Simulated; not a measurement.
# LaFePO (P4/nmm): further runs on one cell

Aim: for LaFePO (P4/nmm) in the cell below, make these runs: field gradients and densities at the nuclei; the cell as listed in the source, atoms relaxed.

Method: DFT PBE, scalar-relativistic, plane waves, PAW.

**What is known from experiment.**

LaFePO, tetragonal ZrCuSiAs type ($P4/nmm$): measured properties

The cell is the best established property. Single-crystal X-ray diffraction on tin-flux-grown material gives $a = 3.9610(1)$ Å and $c = 8.5158(2)$ Å [1]. Rietveld refinement of powder X-ray data at room temperature gives $a = 3.9646(2)$ Å and $c = 8.5187(5)$ Å [4]. A set of undoped polycrystals gives $a = 3.962$ Å and $c = 8.511$ Å, with a scatter between samples of $\pm 0.001$ and $\pm 0.002$ Å, which for $a$ exceeds the measuring error [3]. Small departures from stoichiometry may contribute to these differences.

The single-crystal structure has Fe–P, La–O and La–P distances of 2.295, 2.355 and 3.343 Å, and a P–Fe–P angle of 119.3° that marks a tetrahedron flattened along $c$ [1]. Neutron powder diffraction on stoichiometric material gives Fe–P = 2.28 Å, a corresponding angle of 120.6°, and an in-plane Fe–Fe distance of 2.80 Å at room temperature [2]. The tetragonal structure persists at 10 K [2].

The normal state is nonmagnetic. Neutron diffraction down to 10 K shows no long-range order, with any ordered moment below $0.07\,\mu_B$ per Fe [2]. Magnetometry on powder from which ferromagnetic Fe$_2$P had been largely removed shows Pauli paramagnetism [1].

Hard X-ray photoemission at 20 K places the Fe $2p_{3/2}$ level of an undoped polycrystal about 706.8 eV below the Fermi level [3], close to its position in iron metal and Fe–P intermetallics [3]. The $^{57}$Fe isomer shift is about 0.35 mm/s between 4 and 298 K [1].

The electronic heat capacity coefficient is 12.5 mJ mol$^{-1}$ K$^{-2}$ for a stoichiometric pellet [2] and 10.6 mJ mol$^{-1}$ K$^{-2}$ for another undoped polycrystal, the latter taken from data above 3 K in a field of 2 T [5]. The Debye temperatures are 340 K, after a spin-fluctuation term was separated [2], and 371 K, from the $T^3$ lattice coefficient [5]; the different fits may account for part of the gap. Beside a static band calculation, thermal expansion slightly lengthens the room-temperature cell edges, and many-body enhancement raises the heat capacity coefficient above its bare band value.

Superconductivity depends strongly on the sample. Its magnetic onset is at 7 K in the purified powder, which still held 4 % FeSn$_2$ and traces of Fe$_2$P [1]; the authors attribute its earlier absence to the ferromagnetic impurity [1]. Resistivity midpoints run from 2.4 to 5.5 K among undoped samples made in apparently the same way [3], and a heat capacity hump peaks at 3.3 K [5]. One polycrystalline sample reported as stoichiometric showed no superconductivity above 0.35 K [2]. Onset, midpoint and peak are also different criteria.

The least secure value is the transferred hyperfine field of 1.15(1) T at $^{57}$Fe, inferred from a symmetrically broadened Mössbauer line at 4 K; the same fit puts the quadrupole splitting at 0.15(1) mm/s [1]. Such a field is unusual for a compound otherwise known to lack static magnetism.

Sources

[1] "A 57Fe Moessbauer Spectroscopy Study of the 7 K Superconductor LaFePO" (2008, arXiv:0805.1208)
[2] "Intrinsic Properties of Stoichiometric LaOFeP" (2008, arXiv:0805.2149)
[3] "Electromagnetic properties and electronic structure of iron-based layered superconductor LaOFeP" (2008, arXiv:0805.2983)
[4] "Absence of strong magnetic fluctuations in the iron phosphide superconductors LaFePO and Sr2ScO3FeP" (2013, arXiv:1302.5057)
[5] "Possible unconventional superconductivity in iron-based layered compound LaFePO: Study of heat capacity" (2008, arXiv:0806.3139)

The runs below aren't set against these values.

### 1 The system as given

It takes space group P4/nmm (No. 129, tetragonal). The conventional cell has a = 3.933 Å, b = 3.933 Å, c = 8.506 Å, α = 90.00°, β = 90.00°, γ = 90.00°. La (site symmetry 4mm) has 4 O at 2.35 Å as nearest neighbours. Around Fe (site symmetry -4m2) lie 4 P at 2.23 Å. P (site symmetry 4mm) has 4 Fe at 2.23 Å as nearest neighbours. Around O (site symmetry -4m2) lie 4 La at 2.35 Å.

As a file:

```
La Fe P O
1.0
     3.93275    0.00000    0.00000
     0.00000    3.93275    0.00000
     0.00000    0.00000   17.01149
La Fe P O
4 4 4 4
Cartesian
  1.9664 0.0000 1.2879
  0.0000 1.9664 7.2179
  1.9664 0.0000 9.7936
  0.0000 1.9664 15.7236
  0.0000 0.0000 4.2529
  1.9664 1.9664 4.2529
  0.0000 0.0000 12.7586
  1.9664 1.9664 12.7586
  1.9664 0.0000 5.3020
  0.0000 1.9664 3.2038
  1.9664 0.0000 13.8077
  0.0000 1.9664 11.7095
  0.0000 0.0000 0.0000
  1.9664 1.9664 0.0000
  0.0000 0.0000 8.5057
  1.9664 1.9664 8.5057
```

An earlier run at PBE left this cell at 16.444 Å³/atom and -0.03 GPa (8×8×2 mesh).

### 2 Field gradients and densities at the nuclei

Contents of input.yaml:

```yaml
crystal:
  lattice:
    - [3.9327462542, 0.0, 0.0]
    - [0.0, 3.9327462542, 0.0]
    - [0.0, 0.0, 17.0114949206]
  atoms:
    - { symbol: La, position: [0.5, 0.0, 0.0757072507] }
    - { symbol: La, position: [0.0, 0.5, 0.4242927493] }
    - { symbol: Fe, position: [0.0, 0.0, 0.25], spin: 0.13 }
    - { symbol: Fe, position: [0.5, 0.5, 0.25], spin: 0.13 }
    - { symbol: P, position: [0.5, 0.0, 0.3116689072] }
    - { symbol: P, position: [0.0, 0.5, 0.1883310928] }
    - { symbol: O, position: [0.0, 0.0, 0.0] }
    - { symbol: O, position: [0.5, 0.5, 0.0] }
    - { symbol: La, position: [0.5, 0.0, 0.5757072507] }
    - { symbol: La, position: [0.0, 0.5, 0.9242927493] }
    - { symbol: Fe, position: [0.0, 0.0, 0.75], spin: -0.13 }
    - { symbol: Fe, position: [0.5, 0.5, 0.75], spin: -0.13 }
    - { symbol: P, position: [0.5, 0.0, 0.8116689072] }
    - { symbol: P, position: [0.0, 0.5, 0.6883310928] }
    - { symbol: O, position: [0.0, 0.0, 0.5] }
    - { symbol: O, position: [0.5, 0.5, 0.5] }
basis:
  ecutwfc: 420
  ecutrho_ratio: 4
kpoints:
  mp_grid: { grid: [8, 8, 2] }
hamiltonian:
  xc: pbe
scf:
  occupations: { method: gaussian, width: 0.05 }
  lower_state_search: "off"
output:
  forces: true
  stress: true
  eigenvalues: true
  populations: true
  efg:
    contact_densities: true
    quadrupole_moments_barn: { Fe: 0.16, La: 0.206, O: -0.02558 }
magnetization:
  spin_polarized: true
checkpoint:
  read: start.run
  write: ck
  compress: false
  write_wavefunctions: false
  write_every: 100000
```

The run starts from a saved state of the same cell, the folder start.run.

On the command line:

```console
dft run input.yaml --threads 2 --pin off --max-ram 5120MiB --backend cpu --events-out ev --progress --plain --runs-dir out
```

Output:

```text
Warning: checkpoint.read: spin seed differs: saved e1395a4291b8…, current 5910d97be656…; the loaded state replaces the seed-built initial guess (but the starting_ns of a DFT+U solve that opens without the state's occupation matrices), so the run may converge into the producing seed's basin, or, where the symmetry group that follows from this deck's starting moments and starting_ns does not hold the saved magnetisation, lose that magnetisation at its first build. Where atoms have moved since the state was saved, this difference can also decide whether moments are moved with them. A self-consistent run of this deck without the state starts from its starting moments and, under a DFT+U term, its starting_ns
Warning: RAYON_NUM_THREADS=2 ignored (pool sized by the plan → 2); use --threads N
La: projections on atomic orbitals take those of the free atom [Kr 4d10] 4f0 5s2 5p6 5d1 6s2, of charge +0.00 (hamiltonian.pseudopotentials.projection_atoms); the dataset's partial waves leave at most 1.9e-5 of an orbital's norm unspanned inside its sphere
La: output.efg is read without spin–orbit coupling, which moves field gradients at and beside such atoms by some per cent and up to a factor of two; PAW files take it under magnetization.noncollinear and magnetization.spin_orbit
Engine: dft, aarch64-unknown-linux-gnu
Pseudopotentials: kind: paw
Pseudopotential: La, paw, valence charge 11, recommended cutoff 420 eV (normal), La.paw
Pseudopotential: Fe, paw, valence charge 16, recommended cutoff 420 eV (normal), Fe.paw
Pseudopotential: P, paw, valence charge 5, recommended cutoff 420 eV (normal), P.paw
Pseudopotential: O, paw, valence charge 6, recommended cutoff 420 eV (normal), O.paw
Functional definition: PBE
  parameter kappa = 0.804
  parameter beta = 0.06672455060314922
  exchange = pbe_x(kappa = kappa, mu = beta*pi^2/3)
  correlation = pbe_c(beta = beta)
Crystal: 16 atoms, lattice volume = 263.108 Å³
Basis set: ecut = 420 eV, 5169 PW (Γ), exchange–correlation on 54×54×240 points (8 copies of the dense FFT grid, shifted against one another)
Bands: 93, of which v1, the nominal top of the filled ones, is band 76 counted from 1 (75 counted from 0)
Symmetry: 16 space group operations
Space group: P4/nmm (ITA 129), of the structure as read, at distance tolerance 6.4e-5 Å
Magnetic group: BNS 129.420 (UNI 1080), of the structure as read, at distance tolerance 6.4e-5 Å
k-points: 30 of 128
Non-local potential: La, projectors of the file, l = 0: 3, l = 1: 2, l = 2: 2, l = 3: 3
Non-local potential: Fe, projectors of the file, l = 0: 3, l = 1: 2, l = 2: 3, l = 3: 1
Non-local potential: P, projectors of the file, l = 0: 2, l = 1: 2, l = 2: 2
Non-local potential: O, projectors of the file, l = 0: 2, l = 1: 2, l = 2: 1
PAW form: soft (Blöchl's): semilocal exchange-correlation on the pseudo side does not see the compensation charge
PAW one-centre angular grid: La, 590 points (default); XC on 64 Gauss nodes
PAW one-centre angular grid: Fe, 590 points (default); XC on 64 Gauss nodes
PAW one-centre angular grid: P, 110 points (default); XC on 64 Gauss nodes
PAW one-centre angular grid: O, 110 points (default); XC on 64 Gauss nodes
Initial density: read from a saved state, or passed on in memory by an earlier SCF of this step, an earlier step, the calling program or the single point that the run made first
Stability of the state it starts from, as read at its close in the collinear treatment: not read negative (Ritz values of 1 − χ₀K, real part plus size of imaginary part, from 1.2 to 1.8, by its mixing steps under the symmetry group of the SCF that read it); its run was given moments
Starting moments: Σ|m| = 0.52 μB on 4 of 16 sites; this step starts from the density that it was given
Initial wavefunctions: pseudopotential atomic-orbital guess
Functional: x = pbe(κ = 0.804, μ = 0.2195149727645171), c = pbe(β = 0.06672455060314922)
the translation (0, 0, 0.5) carries every atom to within crystal.symmetry.tolerance of an atom of its element with the starting moment reversed, but both spin channels are solved: the run starts from a saved state that isn't shown to keep it, or this solve from the single point that its walk made first
iter 1 solved again at ethr=3.86e-6 eV; its pass at ethr=3.10e-3 eV (dr2=5.86e-3 eV) is discarded
SCF iter   1: F=—  HF=-48236.242873 eV  |F-HF|=—  |Δ(HF+E_count)|=         —  Δρ=2.14e-6 (↑2.12e-6 ↓2.14e-6)  dr2=5.88e-8  dr2_m=2.23e-10  M=-0.000 μB ∫|m|=0.706 μB  β_m=0.30  ethr=3.86e-6  ⟨swp⟩=4.0  Hψ=38535  notcnv=0
eigensolver tolerance schedule: the retry pair's looser diagonalisation over-reported the residual by 99783.71 of it (diagonalisation noise at an unbounded share of the residual, at the tolerance the schedule requests for it); recorded, not acted on — ethr = c·dr2/N_el stays at c = 1.0e-1
preconditioner: auto → Resta (q_TF=auto, 2.490 Å⁻¹)  ε∞=7.8  [insulator: Δε(μ)=0.053 eV  Ē_g=9.275 eV  σ=0.050 eV  W_gap=0.54  n_scr=76 (ndim 8)  ℏωp=24.2 eV  f_vac=0.000  D(μ)=5.39/eV (n_scr^D=30)  ε∞_Penn≈7.8]
spin=Collinear: Resta preconditioning applied to the charge; magnetization (m = ρ↑ − ρ↓) channel mixes plain (no charge-response kernel on spin).
SCF iter   2: F=—  HF=-48236.243126 eV  |F-HF|=—  |Δ(HF+E_count)|=   2.53e-4  Δρ=1.11e-6 (↑1.10e-6 ↓1.11e-6)  dr2=1.48e-8  dr2_m=5.16e-12  M=-0.000 μB ∫|m|=0.706 μB  β_m=0.26  ethr=3.87e-11  ⟨swp⟩=17.2  Hψ=37275  notcnv=0
SCF iter   3: F=-48236.243126 eV  HF=-48236.243126 eV  |F-HF|=2.35e-9  |Δ(HF+E_count)|=   1.40e-9  Δρ=4.94e-7 (↑4.94e-7 ↓4.94e-7)  dr2=2.99e-9  dr2_m=2.04e-12  M=-0.000 μB ∫|m|=0.706 μB  ethr=9.77e-12  ⟨swp⟩=2.0  Hψ=12817  notcnv=0
SCF 1 converged in 3 iterations: F = -48236.243126 eV  dr2 = 2.99e-9
SCF converged after 3 iterations
Magnetization: -0.0000 μB (76.0000 up, 76.0000 down)
Absolute magnetization: 0.7089 μB (∫|ρ↑−ρ↓|, with the PAW one-centre terms)
Spin contamination: 0.2488 ħ² per cell (⟨S²⟩ above its minimum at these occupations)
Per-site moments (μB) at R_I (Å): [(0.00024354709375606524, 0.9696200966989493), (0.000243547093755904, 0.9696200966989493), (0.11488146185793659, 0.9193469922050911), (0.11488146185793646, 0.9193469922050911), (0.006477035794146201, 0.9193469922050912), (0.00647703579414601, 0.9193469922050911), (4.1570544580156725e-9, 0.9696200966989493), (4.157054490267156e-9, 0.9696200966989493), (-0.00024354510806209688, 0.9696200966989493), (-0.0002435451080622135, 0.9696200966989493), (-0.1148820380066194, 0.9193469922050911), (-0.11488203800661938, 0.9193469922050911), (-0.006477003162815345, 0.9193469922050911), (-0.00647700316281556, 0.9193469922050911), (4.157054541915499e-9, 0.9696200966989493), (4.1570545142561076e-9, 0.9696200966989493)]
Free energy (F): -48236.243126 eV
Harris-Foulkes:  -48236.243126 eV  (|F-HF|=2.35e-9)
Internal energy: -48236.236388 eV  (E = F + TS)
E sigma→0 (E₀):  -48236.239757 eV
Entropy (-TS):   -0.006739 eV (-0.421 meV/atom)
Fermi energy:    12.307489 eV
--- Per-component energies (eV) ---
  E_band       = -1142.495423
  E_kinetic    = 3192.314485
  E_local      = -16944.772452  (includes V_loc(G=0)·N_el)
  E_nonlocal   = 1572.982105
  E_hartree    = 7247.049743
  E_xc         = -1583.771934
  E_vxc        = -1835.519696  (∫ρ·V_xc dr)
  E_paw        = -30039.680812  (= ΣΔE_a)
  E_vpaw       = -1621.611882  (= ΣTr[D̂ρ^β])
  E_aug_tail   = 0.013059  (compensation charges beyond the density's cutoff)
  E_ewald      = -11680.370581
  E_smearing   = -0.006739  (= −TS)
  E_closure    = -0.000000  (closes the sum)
  Σ components = -48236.243126   (vs F -48236.243126, Δ=0.00e0)
--- Forces (eV/Å), atoms counted from 1 ---
  atom   1  La     0.00000000     0.00000000    -0.00340322
  atom   2  La     0.00000000     0.00000000     0.00340322
  atom   3  Fe     0.00000000     0.00000000     0.00000000
  atom   4  Fe     0.00000000     0.00000000     0.00000000
  atom   5  P      0.00000000     0.00000000     0.00490293
  atom   6  P      0.00000000     0.00000000    -0.00490293
  atom   7  O      0.00000000     0.00000000    -0.00000810
  atom   8  O      0.00000000     0.00000000    -0.00000810
  atom   9  La     0.00000000     0.00000000    -0.00342147
  atom  10  La     0.00000000     0.00000000     0.00342147
  atom  11  Fe     0.00000000     0.00000000     0.00000000
  atom  12  Fe     0.00000000     0.00000000    -0.00000000
  atom  13  P      0.00000000     0.00000000     0.00490318
  atom  14  P      0.00000000     0.00000000    -0.00490318
  atom  15  O      0.00000000     0.00000000     0.00000810
  atom  16  O      0.00000000     0.00000000     0.00000810
  max |Σ_I F_I| component: 0.00e0 eV/Å
--- Stress (GPa, compression-positive) ---
       -0.030012       0.000000       0.000000
        0.000000      -0.030012       0.000000
        0.000000       0.000000      -0.015385
  P = ⅓ Tr σ = -0.0251 GPa (-0.251 kbar)
--- PAW observables at the nuclei: V_zz in 10²¹ V/m², potentials from the cell's mean, atoms counted from 1 ---
  atom   1  La V_zz =    -1.240002   η = 0.0000   by run symmetry: allowed   C_q = -6.1765 MHz
            electrostatic potential = -9877.795838 V   contact ρ = 2247074.997914 e/Å³   contact ρ_s (e/Å³): all electrons -0.112148, valence -0.109481
  atom   2  La V_zz =    -1.240002   η = 0.0000   by run symmetry: allowed   C_q = -6.1765 MHz
            electrostatic potential = -9877.795838 V   contact ρ = 2247074.997914 e/Å³   contact ρ_s (e/Å³): all electrons -0.112148, valence -0.109481
  atom   3  Fe V_zz =    -1.290971   η = 0.0000   by run symmetry: allowed   C_q = -4.9945 MHz
            electrostatic potential = -3208.585033 V   contact ρ = 100572.217850 e/Å³   contact ρ_s (e/Å³): all electrons +0.358500, valence +0.623771
  atom   4  Fe V_zz =    -1.290971   η = 0.0000   by run symmetry: allowed   C_q = -4.9945 MHz
            electrostatic potential = -3208.585033 V   contact ρ = 100572.217850 e/Å³   contact ρ_s (e/Å³): all electrons +0.358500, valence +0.623771
  atom   5  P  V_zz =    -0.396484   η = 0.0000   by run symmetry: allowed
            electrostatic potential = -1499.759238 V   contact ρ = 16019.401945 e/Å³   contact ρ_s (e/Å³): all electrons +0.201344, valence +0.193381
  atom   6  P  V_zz =    -0.396484   η = 0.0000   by run symmetry: allowed
            electrostatic potential = -1499.759238 V   contact ρ = 16019.401945 e/Å³   contact ρ_s (e/Å³): all electrons +0.201344, valence +0.193381
  atom   7  O  V_zz =    +1.264949   η = 0.0000   by run symmetry: allowed   C_q = -0.7824 MHz
            electrostatic potential = -628.597452 V   contact ρ = 2157.991009 e/Å³   contact ρ_s (e/Å³): all electrons -0.000000, valence -0.000000
  atom   8  O  V_zz =    +1.264949   η = 0.0000   by run symmetry: allowed   C_q = -0.7824 MHz
            electrostatic potential = -628.597452 V   contact ρ = 2157.991009 e/Å³   contact ρ_s (e/Å³): all electrons -0.000000, valence -0.000000
  atom   9  La V_zz =    -1.240004   η = 0.0000   by run symmetry: allowed   C_q = -6.1765 MHz
            electrostatic potential = -9877.795802 V   contact ρ = 2247074.997923 e/Å³   contact ρ_s (e/Å³): all electrons +0.112150, valence +0.109480
  atom  10  La V_zz =    -1.240004   η = 0.0000   by run symmetry: allowed   C_q = -6.1765 MHz
            electrostatic potential = -9877.795802 V   contact ρ = 2247074.997923 e/Å³   contact ρ_s (e/Å³): all electrons +0.112150, valence +0.109480
  atom  11  Fe V_zz =    -1.290928   η = 0.0000   by run symmetry: allowed   C_q = -4.9943 MHz
            electrostatic potential = -3208.584849 V   contact ρ = 100572.217900 e/Å³   contact ρ_s (e/Å³): all electrons -0.358499, valence -0.623771
  atom  12  Fe V_zz =    -1.290928   η = 0.0000   by run symmetry: allowed   C_q = -4.9943 MHz
            electrostatic potential = -3208.584849 V   contact ρ = 100572.217900 e/Å³   contact ρ_s (e/Å³): all electrons -0.358499, valence -0.623771
  atom  13  P  V_zz =    -0.396478   η = 0.0000   by run symmetry: allowed
            electrostatic potential = -1499.759148 V   contact ρ = 16019.401942 e/Å³   contact ρ_s (e/Å³): all electrons -0.201343, valence -0.193380
  atom  14  P  V_zz =    -0.396478   η = 0.0000   by run symmetry: allowed
            electrostatic potential = -1499.759148 V   contact ρ = 16019.401942 e/Å³   contact ρ_s (e/Å³): all electrons -0.201343, valence -0.193380
  atom  15  O  V_zz =    +1.264949   η = 0.0000   by run symmetry: allowed   C_q = -0.7824 MHz
            electrostatic potential = -628.597452 V   contact ρ = 2157.991009 e/Å³   contact ρ_s (e/Å³): all electrons -0.000000, valence -0.000000
  atom  16  O  V_zz =    +1.264949   η = 0.0000   by run symmetry: allowed   C_q = -0.7824 MHz
            electrostatic potential = -628.597452 V   contact ρ = 2157.991009 e/Å³   contact ρ_s (e/Å³): all electrons -0.000000, valence -0.000000
--- Band table (eV; the first three rows and the last of 60) ---
  k-point 0 ↑: bands = ["-74.3260", "-74.3113", "-74.1946", "-74.1798", "-40.5684", "-40.5684", "-40.4883", "-40.4883", "-40.4725", "-40.4725", "-40.3919", "-40.3919", "-40.2177", "-40.1999", "-40.0235", "-40.0055", "-19.5739", "-19.5736", "-19.3480", "-19.3477", "-7.0563", "-7.0534", "-5.5239", "-5.5238", "-3.3914", "-3.3914", "-3.3913", "-3.3913", "-3.1202", "-3.0599", "-2.9318", "-2.9318", "-2.9316", "-2.9316", "-1.6698", "-1.5416", "0.3795", "0.4896", "2.0862", "2.1343", "7.0210", "7.2169", "7.6756", "7.6860", "7.8766", "7.8766", "7.9138", "7.9138", "7.9686", "8.0083", "8.4991", "8.6528", "8.6528", "8.8269", "8.8980", "8.8980", "8.9750", "8.9750", "9.2443", "9.2443", "9.6368", "9.6892", "9.6984", "9.6984", "9.7689", "9.7689", "11.4057", "11.6408", "11.8530", "11.9430", "12.2463", "12.3547", "12.3547", "12.4227", "12.4227", "12.5062", "12.7682", "12.8471", "13.3716", "13.8399", "13.9742", "14.4396", "14.5224", "14.8094", "14.9596", "14.9596", "15.1802", "15.1802", "15.2829", "15.2884", "15.4015", "15.4015", "15.5413"]
[... 3 lines left out ...]
--- Löwdin populations: 16 sites ---
  site symbol       q [e]    m [muB]
     0     La     10.3501     0.0043
     1     La     10.3501     0.0043
     2     Fe     15.7321     0.1251
     3     Fe     15.7321     0.1251
     4      P      5.1728     0.0192
     5      P      5.1728     0.0192
     6      O      6.4645     0.0000
     7      O      6.4645     0.0000
     8     La     10.3501    -0.0043
     9     La     10.3501    -0.0043
    10     Fe     15.7321    -0.1251
    11     Fe     15.7321    -0.1251
    12      P      5.1728    -0.0192
    13      P      5.1728    -0.0192
    14      O      6.4645     0.0000
    15      O      6.4645     0.0000
  spilling = 0.007383 (of n_electrons = 152.000000)
```

Run time: 72 s. Hardware: 2 threads of Arm Neoverse V2, shared host; peak memory 1.4 GiB.

Read off: volume 16.444 Å³/atom, pressure -0.03 GPa, metallic, moments in the atoms' spheres Fe 0.11, -0.11 μB.

```
site  Vzz (10²¹ V/m²)     η  isotope  CQ (MHz)
 La1           -1.240  0.00    139La     -6.18
 La2           -1.240  0.00    139La     -6.18
 Fe3           -1.291  0.00     57Fe     -4.99
 Fe4           -1.291  0.00     57Fe     -4.99
  P5           -0.396  0.00        -         -
  P6           -0.396  0.00        -         -
  O7            1.265  0.00      17O     -0.78
  O8            1.265  0.00      17O     -0.78
 La9           -1.240  0.00    139La     -6.18
La10           -1.240  0.00    139La     -6.18
Fe11           -1.291  0.00     57Fe     -4.99
Fe12           -1.291  0.00     57Fe     -4.99
 P13           -0.396  0.00        -         -
 P14           -0.396  0.00        -         -
 O15            1.265  0.00      17O     -0.78
 O16            1.265  0.00      17O     -0.78
```

(Continued in part 2 of 2.)
